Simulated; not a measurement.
# Ta2N: Y on a Ta site

What does Y on a Ta site do to the electrons of Ta2N (P-3m1 host)? The defect is relaxed in a supercell and its densities are compared with the perfect crystal's.

Method: DFT PBE, scalar-relativistic, plane waves, PAW.

## 1. The system as given

Symmetry: P-3m1, No. 164, trigonal system. The conventional cell has a = 3.113 Å, b = 3.113 Å, c = 4.870 Å, α = 90.00°, β = 90.00°, γ = 120.00°. Around Ta (site symmetry 3m) lie 3 N at 2.18 Å. N (site symmetry -3m) has 6 Ta at 2.18 Å in its first shell of neighbours.

Coordinates:

```cif
data_structure
_symmetry_space_group_name_H-M 'P 1'
_symmetry_Int_Tables_number 1
_cell_length_a 9.3386
_cell_length_b 9.3386
_cell_length_c 9.7397
_cell_angle_alpha 90.000
_cell_angle_beta 90.000
_cell_angle_gamma 120.000
_cell_volume 735.59
loop_
_atom_site_label
_atom_site_type_symbol
_atom_site_fract_x
_atom_site_fract_y
_atom_site_fract_z
_atom_site_occupancy
Ta1 Ta 0.22222 0.11111 0.37264 1
Ta2 Ta 0.22222 0.11111 0.87264 1
Ta3 Ta 0.22222 0.44444 0.37264 1
Ta4 Ta 0.22222 0.44444 0.87264 1
Ta5 Ta 0.22222 0.77778 0.37264 1
Ta6 Ta 0.22222 0.77778 0.87264 1
Ta7 Ta 0.55556 0.11111 0.37264 1
Ta8 Ta 0.55556 0.11111 0.87264 1
Ta9 Ta 0.55556 0.44444 0.37264 1
Ta10 Ta 0.55556 0.44444 0.87264 1
Ta11 Ta 0.55556 0.77778 0.37264 1
Ta12 Ta 0.55556 0.77778 0.87264 1
Ta13 Ta 0.88889 0.11111 0.37264 1
Ta14 Ta 0.88889 0.11111 0.87264 1
Ta15 Ta 0.88889 0.44444 0.37264 1
Ta16 Ta 0.88889 0.44444 0.87264 1
Ta17 Ta 0.88889 0.77778 0.37264 1
Ta18 Ta 0.88889 0.77778 0.87264 1
Ta19 Ta 0.11111 0.22222 0.12736 1
Ta20 Ta 0.11111 0.22222 0.62736 1
Ta21 Ta 0.11111 0.55556 0.12736 1
Ta22 Ta 0.11111 0.55556 0.62736 1
Ta23 Ta 0.11111 0.88889 0.12736 1
Ta24 Ta 0.11111 0.88889 0.62736 1
Ta25 Ta 0.44444 0.22222 0.12736 1
Ta26 Ta 0.44444 0.22222 0.62736 1
Ta27 Ta 0.44444 0.55556 0.12736 1
Ta28 Ta 0.44444 0.55556 0.62736 1
Ta29 Ta 0.44444 0.88889 0.12736 1
Ta30 Ta 0.44444 0.88889 0.62736 1
Ta31 Ta 0.77778 0.22222 0.12736 1
Ta32 Ta 0.77778 0.22222 0.62736 1
Ta33 Ta 0.77778 0.55556 0.12736 1
Ta34 Ta 0.77778 0.55556 0.62736 1
Ta35 Ta 0.77778 0.88889 0.12736 1
Ta36 Ta 0.77778 0.88889 0.62736 1
N1 N 0.00000 0.00000 0.00000 1
N2 N 0.00000 0.00000 0.50000 1
N3 N 0.00000 0.33333 0.00000 1
N4 N 0.00000 0.33333 0.50000 1
N5 N 0.00000 0.66667 0.00000 1
N6 N 0.00000 0.66667 0.50000 1
N7 N 0.33333 0.00000 0.00000 1
N8 N 0.33333 0.00000 0.50000 1
N9 N 0.33333 0.33333 0.00000 1
N10 N 0.33333 0.33333 0.50000 1
N11 N 0.33333 0.66667 0.00000 1
N12 N 0.33333 0.66667 0.50000 1
N13 N 0.66667 0.00000 0.00000 1
N14 N 0.66667 0.00000 0.50000 1
N15 N 0.66667 0.33333 0.00000 1
N16 N 0.66667 0.33333 0.50000 1
N17 N 0.66667 0.66667 0.00000 1
N18 N 0.66667 0.66667 0.50000 1
```

The runs take a perfect supercell of 54 atoms; the defect goes to fractional position (0.222, 0.111, 0.373).

## 2. The perfect supercell

Contents of input.yaml:

```yaml
crystal:
  lattice:
    - [9.338585, 0.0, 0.0]
    - [-4.669292, 8.087451, 0.0]
    - [0.0, 0.0, 9.739682]
  atoms:
    - { symbol: Ta, position: [0.222222, 0.111111, 0.372644] }
    - { symbol: Ta, position: [0.222222, 0.111111, 0.872644] }
    - { symbol: Ta, position: [0.222222, 0.444444, 0.372644] }
    - { symbol: Ta, position: [0.222222, 0.444444, 0.872644] }
    - { symbol: Ta, position: [0.222222, 0.777778, 0.372644] }
    - { symbol: Ta, position: [0.222222, 0.777778, 0.872644] }
    - { symbol: Ta, position: [0.555556, 0.111111, 0.372644] }
    - { symbol: Ta, position: [0.555556, 0.111111, 0.872644] }
    - { symbol: Ta, position: [0.555556, 0.444444, 0.372644] }
    - { symbol: Ta, position: [0.555556, 0.444444, 0.872644] }
    - { symbol: Ta, position: [0.555556, 0.777778, 0.372644] }
    - { symbol: Ta, position: [0.555556, 0.777778, 0.872644] }
    - { symbol: Ta, position: [0.888889, 0.111111, 0.372644] }
    - { symbol: Ta, position: [0.888889, 0.111111, 0.872644] }
    - { symbol: Ta, position: [0.888889, 0.444444, 0.372644] }
    - { symbol: Ta, position: [0.888889, 0.444444, 0.872644] }
    - { symbol: Ta, position: [0.888889, 0.777778, 0.372644] }
    - { symbol: Ta, position: [0.888889, 0.777778, 0.872644] }
    - { symbol: Ta, position: [0.111111, 0.222222, 0.127356] }
    - { symbol: Ta, position: [0.111111, 0.222222, 0.627356] }
    - { symbol: Ta, position: [0.111111, 0.555556, 0.127356] }
    - { symbol: Ta, position: [0.111111, 0.555556, 0.627356] }
    - { symbol: Ta, position: [0.111111, 0.888889, 0.127356] }
    - { symbol: Ta, position: [0.111111, 0.888889, 0.627356] }
    - { symbol: Ta, position: [0.444444, 0.222222, 0.127356] }
    - { symbol: Ta, position: [0.444444, 0.222222, 0.627356] }
    - { symbol: Ta, position: [0.444444, 0.555556, 0.127356] }
    - { symbol: Ta, position: [0.444444, 0.555556, 0.627356] }
    - { symbol: Ta, position: [0.444444, 0.888889, 0.127356] }
    - { symbol: Ta, position: [0.444444, 0.888889, 0.627356] }
    - { symbol: Ta, position: [0.777778, 0.222222, 0.127356] }
    - { symbol: Ta, position: [0.777778, 0.222222, 0.627356] }
    - { symbol: Ta, position: [0.777778, 0.555556, 0.127356] }
    - { symbol: Ta, position: [0.777778, 0.555556, 0.627356] }
    - { symbol: Ta, position: [0.777778, 0.888889, 0.127356] }
    - { symbol: Ta, position: [0.777778, 0.888889, 0.627356] }
    - { symbol: "N", position: [0.0, 0.0, 0.0] }
    - { symbol: "N", position: [0.0, 0.0, 0.5] }
    - { symbol: "N", position: [0.0, 0.333333, 0.0] }
    - { symbol: "N", position: [0.0, 0.333333, 0.5] }
    - { symbol: "N", position: [0.0, 0.666667, 0.0] }
    - { symbol: "N", position: [0.0, 0.666667, 0.5] }
    - { symbol: "N", position: [0.333333, 0.0, 0.0] }
    - { symbol: "N", position: [0.333333, 0.0, 0.5] }
    - { symbol: "N", position: [0.333333, 0.333333, 0.0] }
    - { symbol: "N", position: [0.333333, 0.333333, 0.5] }
    - { symbol: "N", position: [0.333333, 0.666667, 0.0] }
    - { symbol: "N", position: [0.333333, 0.666667, 0.5] }
    - { symbol: "N", position: [0.666667, 0.0, 0.0] }
    - { symbol: "N", position: [0.666667, 0.0, 0.5] }
    - { symbol: "N", position: [0.666667, 0.333333, 0.0] }
    - { symbol: "N", position: [0.666667, 0.333333, 0.5] }
    - { symbol: "N", position: [0.666667, 0.666667, 0.0] }
    - { symbol: "N", position: [0.666667, 0.666667, 0.5] }
basis:
  ecutwfc: 420
  fft_grid_basis: typed
kpoints:
  mp_grid: { grid: [3, 3, 1] }
hamiltonian:
  xc: pbe
  pseudopotentials: { kind: paw }
scf:
  occupations: { method: gaussian, width: 0.05 }
output:
  forces: true
  stress: false
  eigenvalues: true
  bader: false
  write_density: true
  volumetric_format: npy
```

On the command line:

```bash
$ dft run input.yaml --threads 8 --pin off --max-ram 16384MiB --backend cpu --events-out ev --progress --plain --runs-dir out
```

What it wrote (excerpt; [...] marks lines left out):

```text
Warning: the atoms were moved onto the symmetric positions of the space group found under crystal.symmetry.tolerance 1.0e-5 (fractional; no operation is sought that the atoms, as they stand in a round, miss by more than twice it, and no atom is moved by as much as it), and the run uses [...]
Warning: RAYON_NUM_THREADS=8 ignored (pool sized by the plan → 8); use --threads N
[...]
Pseudopotentials: kind: paw
Pseudopotential: Ta, paw, valence charge 13, recommended cutoff 420 eV (normal), Ta.paw
Pseudopotential: N, paw, valence charge 5, recommended cutoff 420 eV (normal), N.paw
Functional definition: PBE
[...]
Crystal: 54 atoms, lattice volume = 735.593 Å³
Basis set: ecut = 420 eV, 14385 PW (Γ), exchange–correlation on 128×128×144 points (8 copies of the dense FFT grid, shifted against one another)
Bands: 335, of which v1, the nominal top of the filled ones, is band 279 counted from 1 (278 counted from 0)
Symmetry: 216 space group operations
Space group: P-3m1 (ITA 164), of the structure as read, at distance tolerance 9.0e-5 Å
k-points: 3 of 9
[...]
SCF iter   1: F=—  HF=-364517.055461 eV  |F-HF|=—  |Δ(HF+E_count)|=         —  Δρ=5.29e-3  dr2=2.08e-1  ethr=1.77e-3  ⟨swp⟩=5.0  Hψ=3884  notcnv=0  defer=17
[...]
SCF iter   7: F=-364517.021978 eV  HF=-364517.021978 eV  |F-HF|=2.33e-9  |Δ(HF+E_count)|=   2.01e-8  Δρ=9.21e-7  dr2=6.46e-9  ethr=1.79e-11  ⟨swp⟩=11.0  Hψ=4224  notcnv=0
[...]
SCF converged after 7 iterations
Free energy (F): -364517.021978 eV
[...]
E sigma→0 (E₀):  -364516.999262 eV
Entropy (-TS):   -0.045433 eV (-0.841 meV/atom)
Fermi energy:    19.531838 eV
[...]
--- Forces (eV/Å), atoms counted from 1 ---
  atom   1  Ta     0.00000000     0.00000000    -0.10184042
  atom   2  Ta     0.00000000     0.00000000    -0.10184042
  atom   3  Ta     0.00000000     0.00000000    -0.10184042
  atom   4  Ta     0.00000000     0.00000000    -0.10184042
  atom   5  Ta     0.00000000     0.00000000    -0.10184042
  atom   6  Ta     0.00000000     0.00000000    -0.10184042
  atom   7  Ta     0.00000000     0.00000000    -0.10184042
  atom   8  Ta     0.00000000     0.00000000    -0.10184042
[...]
--- Band table (eV) ---
[...]
```

Wall time 13 s (8 threads of Arm Neoverse N1, shared host); peak memory 3.4 GiB.

## 3. Relaxing the defect cell

Atoms within 3.2 Å of the site are nudged at random by about 0.03 Å, and the nearest get small starting moments, so that symmetry and spin can break.

Contents of input.yaml:

```yaml
crystal:
  lattice:
    - [9.338585, 0.0, 0.0]
    - [-4.669292, 8.087451, 0.0]
    - [0.0, 0.0, 9.739682]
  atoms:
    - { symbol: "Y", position: [0.2178429497, 0.1020846075, 0.3764212671], spin: 0.5 }
    - { symbol: Ta, position: [0.222222, 0.111111, 0.872644] }
    - { symbol: Ta, position: [0.2178982825, 0.4412141678, 0.3738376739] }
    - { symbol: Ta, position: [0.222222, 0.444444, 0.872644] }
    - { symbol: Ta, position: [0.2193617282, 0.7733623347, 0.3743210082] }
    - { symbol: Ta, position: [0.222222, 0.777778, 0.872644] }
    - { symbol: Ta, position: [0.5548043542, 0.1085344206, 0.3739493129] }
    - { symbol: Ta, position: [0.555556, 0.111111, 0.872644] }
    - { symbol: Ta, position: [0.5604263667, 0.4472008228, 0.3744620136] }
    - { symbol: Ta, position: [0.555556, 0.444444, 0.872644] }
    - { symbol: Ta, position: [0.555556, 0.777778, 0.372644] }
    - { symbol: Ta, position: [0.555556, 0.777778, 0.872644] }
    - { symbol: Ta, position: [0.891086597, 0.1113098491, 0.3694052866] }
    - { symbol: Ta, position: [0.888889, 0.111111, 0.872644] }
    - { symbol: Ta, position: [0.888889, 0.444444, 0.372644] }
    - { symbol: Ta, position: [0.888889, 0.444444, 0.872644] }
    - { symbol: Ta, position: [0.8896594643, 0.7739135167, 0.3741461092] }
    - { symbol: Ta, position: [0.888889, 0.777778, 0.872644] }
    - { symbol: Ta, position: [0.1091785584, 0.2189303435, 0.1202899384] }
    - { symbol: Ta, position: [0.1165565524, 0.2283057327, 0.6217611287] }
    - { symbol: Ta, position: [0.111111, 0.555556, 0.127356] }
    - { symbol: Ta, position: [0.111111, 0.555556, 0.627356] }
    - { symbol: Ta, position: [0.1096078277, 0.8878155542, 0.1291932858] }
    - { symbol: Ta, position: [0.1114758261, 0.885411437, 0.6301637568] }
    - { symbol: Ta, position: [0.4466375528, 0.2247625197, 0.1303458465] }
    - { symbol: Ta, position: [0.4417366395, 0.2233510069, 0.628175532] }
    - { symbol: Ta, position: [0.444444, 0.555556, 0.127356] }
    - { symbol: Ta, position: [0.444444, 0.555556, 0.627356] }
    - { symbol: Ta, position: [0.444444, 0.888889, 0.127356] }
    - { symbol: Ta, position: [0.444444, 0.888889, 0.627356] }
    - { symbol: Ta, position: [0.777778, 0.222222, 0.127356] }
    - { symbol: Ta, position: [0.777778, 0.222222, 0.627356] }
    - { symbol: Ta, position: [0.777778, 0.555556, 0.127356] }
    - { symbol: Ta, position: [0.777778, 0.555556, 0.627356] }
    - { symbol: Ta, position: [0.777778, 0.888889, 0.127356] }
    - { symbol: Ta, position: [0.777778, 0.888889, 0.627356] }
    - { symbol: "N", position: [0.0, 0.0, 0.0] }
    - { symbol: "N", position: [-0.0024446522, 0.0046075607, 0.4977588446], spin: 0.5 }
    - { symbol: "N", position: [0.0, 0.333333, 0.0] }
    - { symbol: "N", position: [0.0, 0.333333, 0.5] }
    - { symbol: "N", position: [0.0, 0.666667, 0.0] }
    - { symbol: "N", position: [0.0, 0.666667, 0.5] }
    - { symbol: "N", position: [0.333333, 0.0, 0.0] }
    - { symbol: "N", position: [0.3356314229, -0.0010034034, 0.5064318962], spin: 0.5 }
    - { symbol: "N", position: [0.333333, 0.333333, 0.0] }
    - { symbol: "N", position: [0.3291074524, 0.3300291707, 0.4957266137], spin: 0.5 }
    - { symbol: "N", position: [0.333333, 0.666667, 0.0] }
    - { symbol: "N", position: [0.333333, 0.666667, 0.5] }
    - { symbol: "N", position: [0.666667, 0.0, 0.0] }
    - { symbol: "N", position: [0.666667, 0.0, 0.5] }
    - { symbol: "N", position: [0.666667, 0.333333, 0.0] }
    - { symbol: "N", position: [0.666667, 0.333333, 0.5] }
    - { symbol: "N", position: [0.666667, 0.666667, 0.0] }
    - { symbol: "N", position: [0.666667, 0.666667, 0.5] }
magnetization:
  spin_polarized: true
basis:
  ecutwfc: 420
  fft_grid_basis: typed
kpoints:
  mp_grid: { grid: [3, 3, 1] }
hamiltonian:
  xc: pbe
  pseudopotentials: { kind: paw }
scf:
  occupations: { method: gaussian, width: 0.05 }
output:
  forces: true
  stress: false
  eigenvalues: false
  bader: false
  write_density: false
  volumetric_format: npy
  populations: true
relax:
  adjacent_minimum: "off"
  max_steps: 30
  f_tol: 0.05
```

On the command line:

```bash
$ dft run input.yaml --threads 8 --pin off --max-ram 16384MiB --backend cpu --events-out ev --progress --plain --runs-dir out
```

What it wrote:

```text
settings of this run that can trade accuracy for cost: output.eigenvalues: false. Do not mix this run's numbers with those of runs without the same settings; the input reference describes each key
Warning: RAYON_NUM_THREADS=8 ignored (pool sized by the plan → 8); use --threads N
Engine: dft, aarch64-unknown-linux-gnu
[... 1 set-up line as earlier in the session ...]
Pseudopotential: Y, paw, valence charge 11, recommended cutoff 420 eV (normal), Y.paw
[... 3 set-up lines as earlier in the session ...]
  parameter kappa = 0.804
  parameter beta = 0.06672455060314922
  exchange = pbe_x(kappa = kappa, mu = beta*pi^2/3)
  correlation = pbe_c(beta = beta)
Crystal: 54 atoms, lattice volume = 735.593 Å³
Basis set: ecut = 420 eV, 14385 PW (Γ), exchange–correlation on 128×128×144 points (8 copies of the dense FFT grid, shifted against one another)
Bands: 335, of which v1, the nominal top of the filled ones, is band 278 counted from 1 (277 counted from 0)
Symmetry: 1 space group operations
Space group: P1 (ITA 1), of the structure as read, at distance tolerance 9.0e-5 Å
Magnetic group: BNS 1.1 (UNI 1), of the structure as read, at distance tolerance 9.0e-5 Å
k-points: 5 of 9 (time reversal used)
Non-local potential: Y, projectors of the file, l = 0: 3, l = 1: 2, l = 2: 2, l = 3: 1
Non-local potential: Ta, projectors of the file, l = 0: 3, l = 1: 2, l = 2: 2, l = 3: 1
Non-local potential: N, projectors of the file, l = 0: 2, l = 1: 2, l = 2: 1
PAW form: soft (Blöchl's): semilocal exchange-correlation on the pseudo side does not see the compensation charge
PAW one-centre angular grid: Y, 590 points (default); XC on 64 Gauss nodes
PAW one-centre angular grid: Ta, 590 points (default); XC on 64 Gauss nodes
PAW one-centre angular grid: N, 110 points (default); XC on 64 Gauss nodes
Initial density: superposition of atomic densities (chi_scale 0.1, normalization cell, long waves kept (reshape's long-wave potential 0.06 eV rms))
Starting moments: Σ|m| = 2 μB on 4 of 54 sites
Initial wavefunctions: pseudopotential atomic-orbital guess
Functional: x = pbe(κ = 0.804, μ = 0.2195149727645171), c = pbe(β = 0.06672455060314922)
SCF iter   1: F=—  HF=-358439.215808 eV  |F-HF|=—  |Δ(HF+E_count)|=         —  Δρ=3.14e-2 (↑3.14e-2 ↓2.90e-2)  dr2=7.66e1  dr2_m=2.60e-1  M=0.700 μB ∫|m|=0.758 μB  β_m=0.30  ethr=3.10e-3  ⟨swp⟩=5.0  Hψ=12430  notcnv=0  defer=157
Mixer restart at iter 1: flushing history
preconditioner: auto → Kerker (q_TF=auto, 2.604 Å⁻¹)  [metal: Δε(μ)=0.001 eV  Ē_g=7.563 eV  σ=0.050 eV  W_gap=0.02  n_scr=212 (ndim 8)  ℏωp=22.4 eV  f_vac=0.000  D(μ)=60.10/eV (n_scr^D=718)]
spin=Collinear: Kerker preconditioning applied to the charge; magnetization (m = ρ↑ − ρ↓) channel mixes plain (no charge-response kernel on spin).
SCF iter   2: F=—  HF=-358435.310645 eV  |F-HF|=—  |Δ(HF+E_count)|=    3.91e0  Δρ=2.25e-2 (↑2.25e-2 ↓2.18e-2)  dr2=4.46e1  dr2_m=1.58e-1  M=0.467 μB ∫|m|=0.530 μB  β_m=0.65  ethr=3.10e-3  ⟨swp⟩=2.0  Hψ=4024  notcnv=0  defer=488
SCF iter   3: F=—  HF=-358433.148588 eV  |F-HF|=—  |Δ(HF+E_count)|=    2.16e0  Δρ=5.85e-3 (↑5.79e-3 ↓5.85e-3)  dr2=4.05e0  dr2_m=1.96e-3  M=0.052 μB ∫|m|=0.119 μB  β_m=0.67  ethr=3.10e-3  ⟨swp⟩=3.0  Hψ=5211  notcnv=0  defer=493
SCF iter   4: F=—  HF=-358432.169315 eV  |F-HF|=—  |Δ(HF+E_count)|=   9.79e-1  Δρ=2.78e-3 (↑2.77e-3 ↓2.78e-3)  dr2=2.20e-1  dr2_m=7.45e-4  M=0.002 μB ∫|m|=0.050 μB  β_m=0.75  ethr=7.29e-4  ⟨swp⟩=3.8  Hψ=4980  notcnv=0  defer=481
SCF iter   5: F=—  HF=-358432.422454 eV  |F-HF|=—  |Δ(HF+E_count)|=         —  Δρ=8.66e-4 (↑8.31e-4 ↓8.66e-4)  dr2=3.84e-2  dr2_m=9.44e-5  M=0.006 μB ∫|m|=0.021 μB  β_m=0.75  ethr=3.96e-5  ⟨swp⟩=2.0  Hψ=4803  notcnv=0  defer=481
SCF iter   6: F=—  HF=-358432.432312 eV  |F-HF|=—  |Δ(HF+E_count)|=   9.86e-3  Δρ=3.33e-4 (↑3.23e-4 ↓3.33e-4)  dr2=4.95e-3  dr2_m=1.07e-5  M=0.004 μB ∫|m|=0.011 μB  β_m=0.87  ethr=6.91e-6  ⟨swp⟩=2.0  Hψ=4476  notcnv=0  defer=481
[... 122 lines left out ...]
    - { symbol: Ta, position: [0.4457846416981981, 0.5581525065058244, 0.6295717359385211] }
    - { symbol: Ta, position: [0.4433178673408193, 0.8895631140458083, 0.1305116320901017] }
    - { symbol: Ta, position: [0.4457813957162415, 0.8870748202143404, 0.6295756639693673] }
    - { symbol: Ta, position: [0.7778518453472915, 0.2223043471441312, 0.12636059300824362] }
    - { symbol: Ta, position: [0.7775085179071072, 0.22159797187544475, 0.6282260805571743] }
    - { symbol: Ta, position: [0.7778448204882225, 0.5550358644869097, 0.12636476972457417] }
    - { symbol: Ta, position: [0.7775108187894217, 0.555356057517133, 0.628216222839409] }
    - { symbol: Ta, position: [0.7796298284487271, 0.8895576003888732, 0.1305033291822091] }
    - { symbol: Ta, position: [0.7747183693569087, 0.8870788556600635, 0.6295715380504273] }
    - { symbol: N, position: [-0.0024004894123203988, -0.0014576952074795409, -0.002733743436216217] }
    - { symbol: N, position: [-0.008476803260298267, -0.004515515736732806, 0.5051146525968089] }
    - { symbol: N, position: [-0.0009277053933526846, 0.3338061729386631, -0.0024611105079025415] }
    - { symbol: N, position: [-0.0008025734385938288, 0.33366315978965844, 0.5007756877250416] }
    - { symbol: N, position: [-0.0009333794451751865, 0.6647397794262548, -0.002466451265985951] }
    - { symbol: N, position: [-0.0008002872936238581, 0.6649837879888469, 0.5007740455257566] }
    - { symbol: N, position: [0.334336189505197, -0.0014586795331424087, -0.002734796088980474] }
    - { symbol: N, position: [0.33738630204636394, -0.004512155163026263, 0.5051137158258511] }
    - { symbol: N, position: [0.33434749314873324, 0.33528792639177474, -0.0027299170389999436] }
    - { symbol: N, position: [0.33737295221737496, 0.34133418523491565, 0.5051206557461012] }
    - { symbol: N, position: [0.3338656375374994, 0.6666781979755196, 0.0013674716285253198] }
    - { symbol: N, position: [0.3339080756624035, 0.6666780953329119, 0.5015006616461274] }
    - { symbol: N, position: [0.6662026360067073, -0.0009816619379496355, 0.0013650587396401642] }
    - { symbol: N, position: [0.666181140060138, -0.0010526983020552746, 0.5014982594109583] }
    - { symbol: N, position: [0.6681315955221634, 0.33381384544836296, -0.0024628727071554475] }
    - { symbol: N, position: [0.667888322418436, 0.33366117187834254, 0.5007766069792611] }
    - { symbol: N, position: [0.6662038896446896, 0.666672531391897, 0.0013666257509629535] }
    - { symbol: N, position: [0.6661909176888308, 0.6666825749165021, 0.5014961823312057] }
--- Löwdin populations: 54 sites ---
  site symbol       q [e]    m [muB]
     0      Y     11.0654    -0.0000
     1     Ta     12.5587     0.0000
     2     Ta     12.5246     0.0000
     3     Ta     12.5544     0.0000
     4     Ta     12.5246     0.0000
     5     Ta     12.5544     0.0000
     6     Ta     12.5246     0.0000
     7     Ta     12.5543     0.0000
     8     Ta     12.5247     0.0000
     9     Ta     12.5543     0.0000
    10     Ta     12.5655    -0.0000
    11     Ta     12.5645     0.0000
    12     Ta     12.5247     0.0000
    13     Ta     12.5544     0.0000
    14     Ta     12.5617     0.0000
    15     Ta     12.5533     0.0000
    16     Ta     12.5247     0.0000
    17     Ta     12.5544     0.0000
    18     Ta     12.5376     0.0000
    19     Ta     12.5232    -0.0000
    20     Ta     12.5564     0.0000
    21     Ta     12.5536    -0.0000
    22     Ta     12.5376     0.0000
    23     Ta     12.5233    -0.0000
    24     Ta     12.5375     0.0000
    25     Ta     12.5233    -0.0000
    26     Ta     12.5458    -0.0000
    27     Ta     12.5383     0.0000
    28     Ta     12.5458     0.0000
    29     Ta     12.5383     0.0000
    30     Ta     12.5564    -0.0000
    31     Ta     12.5536    -0.0000
    32     Ta     12.5564     0.0000
    33     Ta     12.5536     0.0000
    34     Ta     12.5458    -0.0000
    35     Ta     12.5383     0.0000
    36      N      5.6709    -0.0000
    37      N      5.6730     0.0000
    38      N      5.6683    -0.0000
    39      N      5.6798     0.0000
    40      N      5.6684    -0.0000
    41      N      5.6798     0.0000
    42      N      5.6710    -0.0000
    43      N      5.6730     0.0000
    44      N      5.6710    -0.0000
    45      N      5.6730     0.0000
    46      N      5.6886     0.0000
    47      N      5.6714    -0.0000
    48      N      5.6886     0.0000
    49      N      5.6714    -0.0000
    50      N      5.6684    -0.0000
    51      N      5.6797     0.0000
    52      N      5.6885     0.0000
    53      N      5.6714    -0.0000
  spilling = 0.006719 (of n_electrons = 556.000000)
settings of this run that can trade accuracy for cost: output.eigenvalues: false. Do not mix this run's numbers with those of runs without the same settings; the input reference describes each key
```

Wall time 9.8 min (8 threads of Arm Neoverse N1, shared host); peak memory 8.3 GiB.

```csv
step,energy from step 1 (eV),largest force component (eV/Å)
1,0.000,2.842
2,-0.025,1.480
3,-0.736,0.189
4,-0.749,0.058
5,-0.749,0.013
```

(Continued in part 2 of 2.)
